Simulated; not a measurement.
# LaSiRu: what a guessed cell relaxes into, part 3 of 3

Where does this trial cell of LaSiRu go when cell and atoms are let free, and does the end survive a random kick?

DFT PBE, scalar-relativistic, plane waves, PAW.

**8. Random kick, then relaxation**

Atoms are moved at random (σ = 0.05 Å a coordinate) and the cell is strained at random (σ = 1.5 % a component).

Input file input.yaml:

```yaml
crystal:
  lattice:
    - [3.925230824, 0.0564740594, -0.0397628513]
    - [0.0564740594, 3.9868894155, 0.0186030349]
    - [-0.0922491421, 0.0431587261, 9.3273502784]
  atoms:
    - { symbol: La, position: [1.0041425293, 1.0148972179, 0.0044843834] }
    - { symbol: La, position: [1.0027318302, 1.0185497797, 0.5010744949] }
    - { symbol: Si, position: [0.4983660758, 0.5052371983, 0.2501421763] }
    - { symbol: Si, position: [0.5128124295, 0.4836011828, 0.7487211758] }
    - { symbol: Ru, position: [0.4690601377, 0.5101934595, -0.0012241881] }
    - { symbol: Ru, position: [0.5128869975, 0.4675211619, 0.4968019576] }
basis:
  ecutwfc: 420
kpoints:
  mp_grid: { grid: [6, 6, 4] }
hamiltonian:
  xc: pbe
scf:
  occupations: { method: gaussian, width: 0.2 }
  lower_state_search: "off"
output:
  forces: true
  stress: true
  eigenvalues: true
relax:
  adjacent_minimum: "off"
  f_tol: 0.025
  max_steps: 60
  cell: { stress_tol: 0.25 }
```

Command:

```console
$ dft run input.yaml --threads 1 --pin off --max-ram 2560MiB --backend cpu --events-out ev --progress --plain --runs-dir out
```

What it wrote:

```text
Warning: RAYON_NUM_THREADS=1 ignored (pool sized by the plan → 1); use --threads N
Engine: dft, aarch64-unknown-linux-gnu
Pseudopotentials: kind: paw
Pseudopotential: La, paw, valence charge 11, recommended cutoff 420 eV (normal), La.paw
Pseudopotential: Si, paw, valence charge 4, recommended cutoff 420 eV (normal), Si.paw
Pseudopotential: Ru, paw, valence charge 16, recommended cutoff 420 eV (normal), Ru.paw
Functional definition: PBE
  parameter kappa = 0.804
  parameter beta = 0.06672455060314922
  exchange = pbe_x(kappa = kappa, mu = beta*pi^2/3)
  correlation = pbe_c(beta = beta)
Crystal: 6 atoms, lattice volume = 145.920 Å³
Basis set: ecut = 420 eV, 2873 PW (Γ), exchange–correlation on 54×54×128 points (8 copies of the dense FFT grid, shifted against one another)
Bands: 38, of which v1, the nominal top of the filled ones, is band 31 counted from 1 (30 counted from 0)
Symmetry: 1 space group operations
Space group: P1 (ITA 1), of the structure as read, at distance tolerance 5.3e-5 Å
k-points: 76 of 144 (time reversal used)
Non-local potential: La, projectors of the file, l = 0: 3, l = 1: 2, l = 2: 2, l = 3: 3
Non-local potential: Si, projectors of the file, l = 0: 2, l = 1: 2, l = 2: 2
Non-local potential: Ru, projectors of the file, l = 0: 3, l = 1: 2, l = 2: 2, l = 3: 1
PAW form: soft (Blöchl's): semilocal exchange-correlation on the pseudo side does not see the compensation charge
PAW one-centre angular grid: La, 590 points (default); XC on 64 Gauss nodes
PAW one-centre angular grid: Si, 110 points (default); XC on 64 Gauss nodes
PAW one-centre angular grid: Ru, 590 points (default); XC on 64 Gauss nodes
Initial density: superposition of atomic densities (neutral atoms: chi_scale 0, normalization atom), corrected by the library's trained network
Initial wavefunctions: pseudopotential atomic-orbital guess
Functional: x = pbe(κ = 0.804, μ = 0.2195149727645171), c = pbe(β = 0.06672455060314922)
SCF iter   1: F=—  HF=-25530.510231 eV  |F-HF|=—  |Δ(HF+E_count)|=         —  Δρ=9.57e-3  dr2=2.47e-1  ethr=1.77e-3  ⟨swp⟩=6.4  Hψ=11902  notcnv=0
preconditioner: auto → Kerker (q_TF=auto, 2.366 Å⁻¹)  [metal: Δε(μ)=0.009 eV  Ē_g=8.190 eV  σ=0.200 eV  W_gap=0.02  n_scr=36 (ndim 8)  ℏωp=19.9 eV  f_vac=0.000  D(μ)=3.76/eV (n_scr^D=26)]
SCF iter   2: F=—  HF=-25530.469059 eV  |F-HF|=—  |Δ(HF+E_count)|=   4.12e-2  Δρ=4.12e-3  dr2=5.25e-2  ethr=3.98e-4  ⟨swp⟩=3.2  Hψ=4793  notcnv=0  defer=105
SCF iter   3: F=—  HF=-25530.459908 eV  |F-HF|=—  |Δ(HF+E_count)|=   9.15e-3  Δρ=1.46e-3  dr2=9.23e-3  ethr=8.47e-5  ⟨swp⟩=2.2  Hψ=3831  notcnv=0  defer=104
SCF iter   4: F=—  HF=-25530.458348 eV  |F-HF|=—  |Δ(HF+E_count)|=   1.56e-3  Δρ=3.45e-4  dr2=3.78e-4  ethr=1.49e-5  ⟨swp⟩=2.1  Hψ=4158  notcnv=0  defer=104
SCF iter   5: F=—  HF=-25530.458358 eV  |F-HF|=—  |Δ(HF+E_count)|=   9.56e-6  Δρ=1.21e-4  dr2=4.57e-5  ethr=6.10e-7  ⟨swp⟩=2.2  Hψ=4849  notcnv=0  defer=104
SCF iter   6: F=—  HF=-25530.458414 eV  |F-HF|=—  |Δ(HF+E_count)|=   5.61e-5  Δρ=5.18e-5  dr2=6.64e-6  ethr=7.37e-8  ⟨swp⟩=2.0  Hψ=4274  notcnv=0  defer=104
SCF iter   7: F=—  HF=-25530.458414 eV  |F-HF|=—  |Δ(HF+E_count)|=   9.41e-9  Δρ=2.16e-5  dr2=1.14e-6  ethr=1.07e-8  ⟨swp⟩=2.0  Hψ=3989  notcnv=0  defer=104
SCF iter   8: F=-25530.458414 eV  HF=-25530.458414 eV  |F-HF|=1.61e-8  |Δ(HF+E_count)|=   4.62e-8  Δρ=5.50e-6  dr2=6.79e-8  ethr=1.61e-10  ⟨swp⟩=17.4  Hψ=17468  notcnv=0
SCF 1 converged in 8 iterations: F = -25530.458414 eV  dr2 = 6.79e-8
relax step   1: F+E_penalty+E_count = -25530.45841400 eV  Δ(F+E_penalty+E_count) = +0.000e0 eV  max|allowed force component| = 7.955e-1 eV/Å  Δτ_max = 0.0000 Å  P = +2.033 GPa  Ω = 145.920 Å³  (8 SCF iters, dr2 threshold 1.00e-7 eV, accepted)
Crystal: 6 atoms, lattice volume = 152.510 Å³
Basis set: ecut = 420 eV, 2993 PW (Γ), exchange–correlation on 54×54×128 points (8 copies of the dense FFT grid, shifted against one another)
Initial density: handed on by an earlier stage of this run
Initial wavefunctions: those handed on with the density
iter 1 solved again at ethr=8.68e-4 eV; its pass at ethr=3.10e-3 eV (dr2=5.38e-1 eV) is discarded
SCF iter   1: F=—  HF=-25530.702489 eV  |F-HF|=—  |Δ(HF+E_count)|=         —  Δρ=1.23e-2  dr2=5.46e-1  ethr=8.68e-4  ⟨swp⟩=1.0  Hψ=18431  notcnv=0
preconditioner: auto → Kerker (q_TF=auto, 2.348 Å⁻¹)  [metal: Δε(μ)=0.013 eV  Ē_g=8.099 eV  σ=0.200 eV  W_gap=0.04  n_scr=38 (ndim 8)  ℏωp=19.5 eV  f_vac=0.000  D(μ)=4.05/eV (n_scr^D=28)]
SCF iter   2: F=—  HF=-25530.621286 eV  |F-HF|=—  |Δ(HF+E_count)|=   8.12e-2  Δρ=6.90e-3  dr2=2.03e-1  ethr=8.68e-4  ⟨swp⟩=2.9  Hψ=3246  notcnv=0
SCF iter   3: F=—  HF=-25530.586295 eV  |F-HF|=—  |Δ(HF+E_count)|=   3.50e-2  Δρ=1.48e-3  dr2=6.64e-3  ethr=3.27e-4  ⟨swp⟩=2.0  Hψ=3897  notcnv=0
SCF iter   4: F=—  HF=-25530.585568 eV  |F-HF|=—  |Δ(HF+E_count)|=   7.27e-4  Δρ=6.10e-4  dr2=1.73e-3  ethr=1.07e-5  ⟨swp⟩=2.4  Hψ=5528  notcnv=0  defer=1
SCF iter   5: F=—  HF=-25530.585421 eV  |F-HF|=—  |Δ(HF+E_count)|=   1.47e-4  Δρ=2.41e-4  dr2=2.75e-4  ethr=2.79e-6  ⟨swp⟩=2.5  Hψ=4227  notcnv=0  defer=1
SCF iter   6: F=—  HF=-25530.585326 eV  |F-HF|=—  |Δ(HF+E_count)|=   9.53e-5  Δρ=1.01e-4  dr2=3.06e-5  ethr=4.43e-7  ⟨swp⟩=2.7  Hψ=4967  notcnv=0  defer=1
SCF iter   7: F=—  HF=-25530.585327 eV  |F-HF|=—  |Δ(HF+E_count)|=   1.21e-6  Δρ=4.38e-5  dr2=6.70e-6  ethr=4.93e-8  ⟨swp⟩=2.2  Hψ=4375  notcnv=0  defer=1
SCF iter   8: F=—  HF=-25530.585327 eV  |F-HF|=—  |Δ(HF+E_count)|=   2.75e-7  Δρ=2.01e-5  dr2=1.26e-6  ethr=1.08e-8  ⟨swp⟩=2.1  Hψ=4778  notcnv=0  defer=1
SCF iter   9: F=-25530.585327 eV  HF=-25530.585327 eV  |F-HF|=3.25e-8  |Δ(HF+E_count)|=   1.91e-8  Δρ=5.91e-6  dr2=1.40e-7  ethr=9.68e-10  ⟨swp⟩=15.5  Hψ=18276  notcnv=0
SCF 2 converged in 9 iterations: F = -25530.585327 eV  dr2 = 1.40e-7
relax step   2: F+E_penalty+E_count = -25530.58532713 eV  Δ(F+E_penalty+E_count) = -1.269e-1 eV  max|allowed force component| = 2.112e-1 eV/Å  Δτ_max = 0.1561 Å  P = -1.211 GPa  Ω = 152.510 Å³  energy of the carried Pulay correction = -9.555e-4 eV  (9 SCF iters, dr2 threshold 6.00e-7 eV, accepted)
Crystal: 6 atoms, lattice volume = 149.843 Å³
Basis set: ecut = 420 eV, 2947 PW (Γ), exchange–correlation on 54×54×128 points (8 copies of the dense FFT grid, shifted against one another)
iter 1 solved again at ethr=2.46e-4 eV; its pass at ethr=3.10e-3 eV (dr2=1.53e-1 eV) is discarded
SCF iter   1: F=—  HF=-25530.661118 eV  |F-HF|=—  |Δ(HF+E_count)|=         —  Δρ=6.67e-3  dr2=1.54e-1  ethr=2.46e-4  ⟨swp⟩=1.2  Hψ=18897  notcnv=0
preconditioner: auto → Kerker (q_TF=auto, 2.355 Å⁻¹)  [metal: Δε(μ)=0.007 eV  Ē_g=8.138 eV  σ=0.200 eV  W_gap=0.02  n_scr=38 (ndim 8)  ℏωp=19.7 eV  f_vac=0.000  D(μ)=4.08/eV (n_scr^D=30)]
SCF iter   2: F=—  HF=-25530.639525 eV  |F-HF|=—  |Δ(HF+E_count)|=   2.16e-2  Δρ=3.65e-3  dr2=5.62e-2  ethr=2.46e-4  ⟨swp⟩=1.0  Hψ=2888  notcnv=0
SCF iter   3: F=—  HF=-25530.630042 eV  |F-HF|=—  |Δ(HF+E_count)|=   9.48e-3  Δρ=9.00e-4  dr2=3.14e-3  ethr=9.06e-5  ⟨swp⟩=2.0  Hψ=3874  notcnv=0
SCF iter   4: F=—  HF=-25530.629665 eV  |F-HF|=—  |Δ(HF+E_count)|=   3.77e-4  Δρ=3.57e-4  dr2=6.98e-4  ethr=5.06e-6  ⟨swp⟩=2.1  Hψ=4743  notcnv=0
SCF iter   5: F=—  HF=-25530.629589 eV  |F-HF|=—  |Δ(HF+E_count)|=   7.50e-5  Δρ=1.33e-4  dr2=8.95e-5  ethr=1.13e-6  ⟨swp⟩=2.4  Hψ=4570  notcnv=0
SCF iter   6: F=—  HF=-25530.629557 eV  |F-HF|=—  |Δ(HF+E_count)|=   3.22e-5  Δρ=5.21e-5  dr2=8.22e-6  ethr=1.44e-7  ⟨swp⟩=2.6  Hψ=5122  notcnv=0
SCF iter   7: F=—  HF=-25530.629558 eV  |F-HF|=—  |Δ(HF+E_count)|=   5.58e-7  Δρ=1.47e-5  dr2=8.03e-7  ethr=1.33e-8  ⟨swp⟩=2.1  Hψ=4361  notcnv=0
SCF iter   8: F=-25530.629558 eV  HF=-25530.629558 eV  |F-HF|=2.31e-8  |Δ(HF+E_count)|=   1.63e-7  Δρ=5.90e-6  dr2=1.09e-7  ethr=9.68e-10  ⟨swp⟩=13.9  Hψ=17880  notcnv=0
SCF 3 converged in 8 iterations: F = -25530.629558 eV  dr2 = 1.09e-7
relax step   3: F+E_penalty+E_count = -25530.62955796 eV  Δ(F+E_penalty+E_count) = -4.423e-2 eV  max|allowed force component| = 7.628e-3 eV/Å  Δτ_max = 0.0824 Å  P = +0.101 GPa  Ω = 149.843 Å³  energy of the carried Pulay correction = -5.739e-4 eV  (8 SCF iters, dr2 threshold 6.00e-7 eV, accepted)
Crystal: 6 atoms, lattice volume = 149.906 Å³
iter 1 solved again at ethr=6.89e-6 eV; its pass at ethr=3.10e-3 eV (dr2=4.27e-3 eV) is discarded
SCF iter   1: F=—  HF=-25530.631616 eV  |F-HF|=—  |Δ(HF+E_count)|=         —  Δρ=1.66e-3  dr2=4.72e-3  ethr=6.89e-6  ⟨swp⟩=2.8  Hψ=16599  notcnv=0
preconditioner: auto → Kerker (q_TF=auto, 2.355 Å⁻¹)  [metal: Δε(μ)=0.051 eV  Ē_g=8.141 eV  σ=0.200 eV  W_gap=0.14  n_scr=38 (ndim 8)  ℏωp=19.7 eV  f_vac=0.000  D(μ)=4.08/eV (n_scr^D=30)]
SCF iter   2: F=—  HF=-25530.630427 eV  |F-HF|=—  |Δ(HF+E_count)|=   1.19e-3  Δρ=8.39e-4  dr2=1.08e-3  ethr=6.89e-6  ⟨swp⟩=2.5  Hψ=4508  notcnv=0
SCF iter   3: F=—  HF=-25530.630131 eV  |F-HF|=—  |Δ(HF+E_count)|=   2.96e-4  Δρ=1.66e-4  dr2=2.90e-5  ethr=1.74e-6  ⟨swp⟩=2.0  Hψ=5080  notcnv=0
SCF iter   4: F=—  HF=-25530.630106 eV  |F-HF|=—  |Δ(HF+E_count)|=   2.56e-5  Δρ=4.01e-5  dr2=3.93e-6  ethr=4.68e-8  ⟨swp⟩=2.3  Hψ=4836  notcnv=0
SCF iter   5: F=—  HF=-25530.630106 eV  |F-HF|=—  |Δ(HF+E_count)|=   5.73e-8  Δρ=1.71e-5  dr2=9.22e-7  ethr=6.34e-9  ⟨swp⟩=2.1  Hψ=4093  notcnv=0
SCF iter   6: F=-25530.630106 eV  HF=-25530.630106 eV  |F-HF|=7.16e-8  |Δ(HF+E_count)|=   7.47e-9  Δρ=5.83e-6  dr2=1.37e-7  ethr=5.34e-10  ⟨swp⟩=10.7  Hψ=16031  notcnv=0
SCF 4 converged in 6 iterations: F = -25530.630106 eV  dr2 = 1.37e-7
relax step   4: F+E_penalty+E_count = -25530.63010569 eV  Δ(F+E_penalty+E_count) = -5.477e-4 eV  max|allowed force component| = 9.650e-4 eV/Å  Δτ_max = 0.0143 Å  P = -0.008 GPa  Ω = 149.906 Å³  energy of the carried Pulay correction = -5.830e-4 eV  (6 SCF iters, dr2 threshold 3.31e-7 eV, accepted)
Initial wavefunctions: pseudopotential atomic-orbital guess (no wavefunctions were taken with the density)
iter 1 solved again at ethr=3.78e-7 eV; its pass at ethr=3.10e-3 eV (dr2=2.34e-4 eV) is discarded
SCF iter   1: F=—  HF=-25530.630550 eV  |F-HF|=—  |Δ(HF+E_count)|=         —  Δρ=8.19e-5  dr2=6.35e-7  ethr=3.78e-7  ⟨swp⟩=5.1  Hψ=20518  notcnv=0
preconditioner: auto → Kerker (q_TF=auto, 2.355 Å⁻¹)  [metal: Δε(μ)=0.052 eV  Ē_g=8.141 eV  σ=0.200 eV  W_gap=0.14  n_scr=38 (ndim 8)  ℏωp=19.7 eV  f_vac=0.000  D(μ)=4.08/eV (n_scr^D=30)]
SCF iter   2: F=—  HF=-25530.630573 eV  |F-HF|=—  |Δ(HF+E_count)|=   2.26e-5  Δρ=4.11e-5  dr2=1.70e-7  ethr=1.02e-9  ⟨swp⟩=2.1  Hψ=5266  notcnv=0
SCF iter   3: F=—  HF=-25530.630590 eV  |F-HF|=—  |Δ(HF+E_count)|=   1.69e-5  Δρ=3.83e-6  dr2=2.23e-8  ethr=2.75e-10  ⟨swp⟩=2.0  Hψ=4024  notcnv=0
SCF iter   4: F=—  HF=-25530.630590 eV  |F-HF|=—  |Δ(HF+E_count)|=   9.15e-8  Δρ=1.23e-6  dr2=6.92e-9  ethr=3.59e-11  ⟨swp⟩=1.9  Hψ=4385  notcnv=0
iter 5 did not close the SCF: its close was put off for the readings that it lacked (scf_convergence_deferred on its scf_iter line)
SCF iter   5: F=-25530.630590 eV  HF=-25530.630590 eV  |F-HF|=2.91e-10  |Δ(HF+E_count)|=   2.55e-9  Δρ=5.48e-7  dr2=7.54e-10  ethr=1.12e-11  ⟨swp⟩=2.2  Hψ=4126  notcnv=0
SCF iter   6: F=-25530.630590 eV  HF=-25530.630590 eV  |F-HF|=2.18e-11  |Δ(HF+E_count)|=  6.84e-10  Δρ=1.49e-7  dr2=5.65e-11  ethr=1.22e-12  ⟨swp⟩=8.0  Hψ=11519  notcnv=0
SCF 5 converged in 6 iterations: F = -25530.630590 eV  dr2 = 5.65e-11
relax step   5: F+E_penalty+E_count = -25530.63059004 eV  Δ(F+E_penalty+E_count) = -4.843e-4 eV  max|allowed force component| = 9.008e-4 eV/Å  Δτ_max = 0.0000 Å  P = -0.007 GPa  Ω = 149.906 Å³  stress off target by 5.44e-2 GPa  SCF on the basis re-selected at this cell (its energy is not comparable with the rows above)  (6 SCF iters)
basis re-selected at this cell: Δ(F+E_penalty+E_count) = -4.843e-4 eV, ΔP = +0.002 GPa vs the last step (what re-selecting the basis moved, of the pressure what is left beyond the Pulay correction that the steps carried, after the strain that the cell walked since its last selection, with what the two solves' SCF thresholds leave and, on support functions, any second-order correction that the steps lacked; it is no measure of the basis error at this ecutwfc). This SCF's stress stands 5.44e-2 GPa from its target on what of the cell is left free (relax.cell.stress_tol is 2.50e-1 GPa) and its largest allowed force component is 9.01e-4 eV/Å (relax.f_tol is 2.50e-2 eV/Å): within both
SCF converged after 6 iterations
Free energy (F): -25530.630590 eV
Harris-Foulkes:  -25530.630590 eV  (|F-HF|=2.18e-11)
Internal energy: -25530.549003 eV  (E = F + TS)
E sigma→0 (E₀):  -25530.589797 eV
Entropy (-TS):   -0.081587 eV (-13.598 meV/atom)
Fermi energy:    10.769456 eV
--- Per-component energies (eV) ---
  E_band       = -515.871145
  E_kinetic    = 1502.296484
  E_local      = -5911.746467  (includes V_loc(G=0)·N_el)
  E_nonlocal   = 937.594993
  E_hartree    = 2202.400700
  E_xc         = -769.728040
  E_vxc        = -866.353731  (∫ρ·V_xc dr)
  E_paw        = -18784.735470  (= ΣΔE_a)
  E_vpaw       = -582.463213  (= ΣTr[D̂ρ^β])
  E_aug_tail   = -0.000325  (compensation charges beyond the density's cutoff)
  E_ewald      = -4706.630879
  E_smearing   = -0.081587  (= −TS)
  E_closure    = 0.000000  (closes the sum)
  Σ components = -25530.630590   (vs F -25530.630590, Δ=0.00e0)
--- Forces (eV/Å), atoms counted from 1 ---
  atom   1  La    -0.00013891     0.00047406     0.00067557
  atom   2  La     0.00090079    -0.00009816     0.00017601
  atom   3  Si     0.00009443     0.00073978    -0.00059409
  atom   4  Si    -0.00030026    -0.00068826    -0.00054489
  atom   5  Ru    -0.00073532    -0.00005204     0.00031716
  atom   6  Ru     0.00017924    -0.00037544    -0.00003092
  max |Σ_I F_I| component: 1.16e-6 eV/Å
--- Stress (GPa, compression-positive) ---
        0.026140      -0.010858      -0.006470
       -0.010858       0.008016       0.003094
       -0.006470       0.003094      -0.053827
  P = ⅓ Tr σ = -0.0066 GPa (-0.066 kbar)
--- Band table (eV; the first three rows and the last of 76) ---
  k-point 0: bands = ["-60.9144", "-60.9141", "-31.2164", "-31.2126", "-30.9058", "-30.9058", "-30.9022", "-30.9022", "-21.1607", "-21.1560", "-5.1267", "-4.9892", "-4.7556", "-4.7533", "-4.7458", "-4.7437", "2.4070", "3.8186", "6.5273", "7.4744", "7.5794", "8.1201", "8.1739", "8.2737", "8.2835", "8.3022", "8.3267", "9.0782", "9.0929", "10.3936", "11.3139", "11.7095", "11.7300", "13.2086", "13.4107", "13.4479", "13.5782", "13.5863"]
  k-point 1: bands = ["-60.9144", "-60.9142", "-31.2158", "-31.2131", "-30.9058", "-30.9058", "-30.9022", "-30.9022", "-21.1600", "-21.1567", "-5.1071", "-5.0100", "-4.7541", "-4.7519", "-4.7472", "-4.7451", "2.5512", "3.4997", "7.0512", "7.4887", "7.5630", "8.1256", "8.1658", "8.3023", "8.3226", "8.3606", "8.3718", "8.9189", "8.9357", "9.5362", "11.8783", "11.9971", "12.0129", "13.2282", "13.2549", "13.2561", "13.2816", "13.5035"]
  k-point 2: bands = ["-60.9143", "-60.9143", "-31.2145", "-31.2145", "-30.9058", "-30.9058", "-30.9022", "-30.9022", "-21.1583", "-21.1583", "-5.0592", "-5.0591", "-4.7507", "-4.7507", "-4.7485", "-4.7485", "2.9547", "2.9548", "7.5246", "7.5250", "8.1225", "8.1234", "8.1873", "8.1877", "8.3139", "8.3141", "8.6130", "8.6137", "8.6636", "8.6658", "12.6208", "12.6266", "12.6362", "12.6372", "12.6702", "12.6740", "13.3723", "13.3724"]
  k-point 75: bands = ["-60.9139", "-60.9139", "-31.2134", "-31.2134", "-30.9131", "-30.9131", "-30.9096", "-30.9096", "-21.1008", "-21.1007", "-5.1267", "-5.1266", "-5.1238", "-5.1238", "-4.9398", "-4.9396", "3.9019", "3.9021", "7.3714", "7.3714", "7.3752", "7.3754", "8.5768", "8.5770", "9.0133", "9.0136", "9.2640", "9.2640", "10.3358", "10.3358", "11.0214", "11.0219", "11.0486", "11.0494", "12.4427", "12.4440", "13.4688", "13.4690"]
--- Relaxed structure (4 steps of the walk, 4 accepted, 1 SCFs on fresh bases) ---
  F+E_penalty+E_count = -25530.63059004 eV   max|allowed force component| = 9.008e-4 eV/Å   (the final SCF, on the basis selected at the relaxed cell)
  cell:  # Å, volume = 149.9061 Å³
    - [4.0114262912811585, -0.004515453535874859, 0.0018634153651099772]
    - [-0.004645508844794408, 4.015502059978328, -0.0009197172426077156]
    - [0.004407459654816301, -0.0020622694805342845, 9.30639043808685]
  atoms:
    - { symbol: La, position: [0.9793322957874241, 1.019334548733376, -4.855959373869039e-5] }
    - { symbol: La, position: [1.0206341830515175, 0.9806514659830928, 0.5000055042261361] }
    - { symbol: Si, position: [0.499991306607397, 0.4998799655229509, 0.2500123991696245] }
    - { symbol: Si, position: [0.5000247569873896, 0.5001178390884757, 0.7500123945474363] }
    - { symbol: Ru, position: [0.47628968812803285, 0.522215804524183, 2.475063576139447e-5] }
    - { symbol: Ru, position: [0.5237277694382395, 0.4778003762479218, 0.4999935109147798] }
```

Wall time 5.3 min (1 thread of Arm Neoverse V1, shared host); peak memory 0.62 GiB.

Relaxation path:

```csv
step,energy from step 1 (eV/cell),largest force component (eV/Å),pressure (GPa),volume (Å³)
1,0.0000,0.7955,2.03,145.92
2,-0.1269,0.2112,-1.21,152.51
3,-0.1711,0.0076,0.10,149.84
4,-0.1717,0.0010,-0.01,149.91
5,-0.1722,0.0009,-0.01,149.91
```

Step 1 is the start. Step 5 repeats the geometry before it on a plane-wave basis chosen anew for that cell, so its energy need not be comparable with the rows above.

|  | before | after | change |
| --- | --- | --- | --- |
| a (Å) | 3.926 | 4.011 | +2.2 % |
| b (Å) | 3.987 | 4.016 | +0.7 % |
| c (Å) | 9.328 | 9.306 | -0.2 % |
| α (°) | 89.48 | 90.03 | +0.6 % |
| β (°) | 91.14 | 89.95 | -1.3 % |
| γ (°) | 88.37 | 90.13 | +2.0 % |
| volume (Å³/atom) | 24.32 | 24.98 | +2.7 % |
| shortest distance (Å) | 2.304 | 2.330 | +1.1 % |
| space group (0.01 Å) | P1 | P-1 | changed |

Change from the reference: -0.1 meV/atom, -0.3 % in volume. At a tolerance of 0.1 Å, which suits this loose relaxation, its space group is Cmcm.

**9. Summary of results**

What follows sums up all 3 parts. Changes of volume or cell count from the first structure of part 1.

```
                              quantity                                                                      value
symmetry at the end (tolerance 0.05 Å)                                               space group P4/mmm (No. 123)
                     conventional cell  a = 4.016 Å, b = 4.016 Å, c = 4.659 Å, α = 90.00°, β = 90.00°, γ = 90.00°
                                volume                                                              25.05 Å³/atom
              energy over the elements                                                              -0.23 eV/atom
                       gap on the mesh                                                               none (metal)
```

In words: The symmetry goes from space group Pmmm (No. 47) to space group P4/mmm (No. 123), and the volume per atom grows by 35.2 % from the first guess. It lies below the elements, which doesn't yet make it stable: competing phases were not computed in this session. The kick test gives no clear verdict at this accuracy. Spin-orbit coupling is left out for La. Other magnetic orders were not searched.
